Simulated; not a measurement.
**Sc (I4/mmm): check of PAW against all-electron LAPW**

Aim: a check of PAW against all-electron LAPW, for Sc (I4/mmm), run from a script.

All numbers are computed with the Python package of the program. The levels of theory stand in the script.

## Step 1: The structure

Symmetry: I4/mmm, No. 139, tetragonal system. Conventional cell: a = 3.758 Å, b = 3.758 Å, c = 4.761 Å, α = 90.00°, β = 90.00°, γ = 90.00°. Around Sc (site symmetry 4/mmm) lie 12 Sc at 3.57 to 3.76 Å.

No structure file is read: the coordinates are typed or built in the script.

## Step 2: The script

Contents of sc.py:

```python
from dataclasses import dataclass

import dft as az
import numpy as np


@dataclass
class Options:
    smearing_width: float = 0.15


cfg = Options()


def count_gap(report):
    # lowest empty less highest filled band, counting bands; zero where they overlap
    return max(report.get("gap_by_band_count_ev") or 0.0, 0.0)


def main() -> None:
    lattice = az.Lattice.of(
        (-1.879, 1.879, 2.3805),
        (1.879, -1.879, 2.3805),
        (1.879, 1.879, -2.3805),
    )
    sites = [
        ("Sc", (0.0, 0.0, 0.0)),
    ]
    xtal = az.Crystal(lattice=lattice)
    for symbol, position in sites:
        xtal = xtal.atom(symbol, position)

    setup = (
        xtal.calculation()
        .kpoints(10)
        .occupations(az.OccupationsMethod.COLD, width=cfg.smearing_width)
        .functional(az.Functional.PBESOL)
        .stress()
        .forces()
        .band_table()
    )
    variants = {
        "PAW": setup.pseudopotentials("paw"),
        "LAPW": setup.pseudopotentials("all_electron", lapw=True),
    }
    rows = []
    for label, variant in variants.items():
        summary = variant.run(threads=1, pin="off").report
        levels = np.array(summary["eigenvalues_ev"][0]) - summary["fermi_energy_ev"]
        print(label, "levels at the first k-point near E_F:", np.round(levels[np.abs(levels) < 5], 3))
        rows.append((label, summary["n_electrons"], np.trace(summary["stress_gpa"]) / 3, count_gap(summary)))
    print("     treatment  electrons in bands           P GPa  gap by band count eV")
    for row in rows:
        print(f"{str(row[0]):>14s}  {row[1]:18.1f}  {row[2]:14.3f}  {row[3]:20.3f}")


if __name__ == "__main__":
    main()
```

## Step 3: The calls as engine input

The package turns the script's settings into the engine's input (first run):

```yaml
crystal:
  lattice:
    - [-1.879, 1.879, 2.3805]
    - [1.879, -1.879, 2.3805]
    - [1.879, 1.879, -2.3805]
  atoms:
    - { symbol: Sc, position: [0.0, 0.0, 0.0] }
kpoints:
  mp_grid:
    grid: [10, 10, 10]
hamiltonian:
  xc: pbesol
  pseudopotentials:
    kind: paw
scf:
  occupations:
    method: cold
    width: 0.15
output:
  forces: true
  stress: true
  eigenvalues: true
```

## Step 4: The run

The run is started by

```sh
$ python sc.py
```

The log of the run:

```text
DeckWarning: basis.ecutwfc = 420 eV, auto-derived from the records' recommended cutoffs: set by Sc (normal level)
PAW levels at the first k-point near E_F: [-4.515  1.004  1.004  1.448  1.733  2.205]
LAPW levels at the first k-point near E_F: [-4.515  1.003  1.003  1.447  1.733  2.204]
     treatment  electrons in bands           P GPa  gap by band count eV
           PAW                11.0         -10.706                 0.000
          LAPW                11.0         -10.700                 0.000
```

(Warnings from the package without file and line.)

Run time: 7 s. Hardware: 1 thread of Arm Neoverse V2, shared host; peak memory 0.41 GiB.

## Step 5: What changed from run to run

The engine's inputs for the other runs:

Run 2, against run 1:

```diff
@@ -14 +14,2 @@
-    kind: paw
+    kind: all_electron
+    lapw: {}
```

## Step 6: The engine's runs

One row for each of the 2 runs:

```tsv
run	potentials	energy (eV/atom)	pressure (GPa)	SCF cycles	CPU time (s)
1	paw	-2110.8734	-10.71	5	1.3
2	all_electron	-20770.6293	-10.70	6	5.1
```

Energies are free energies F = E - TS of the smeared occupations. Totals hang on method, basis and potentials, so only like runs compare.

## Step 7: What came out

| quantity | value |
| --- | --- |
| runs compared | 2 |
| difference in pressure | 0.01 GPa |

PAW gives -10.706 GPa and LAPW -10.700 GPa, 0.005 GPa apart. They took 1.3 and 5.1 s of processor time. Caveats:
- The computed bands are complete only to about 1.9 eV above the Fermi level.
- For a metal this k-point mesh is coarse: on a finer one energies can move by several to tens of meV an atom and pressures by half a GPa or more, differences at one mesh by less.
- At these settings the cell as given stands under about -11 GPa, so it isn't at this functional's equilibrium volume.
- This isn't the structure that Sc takes at ambient conditions.
- Pressure is positive in compression; the treatments may keep other shells as core, so totals and counts of electrons can differ.
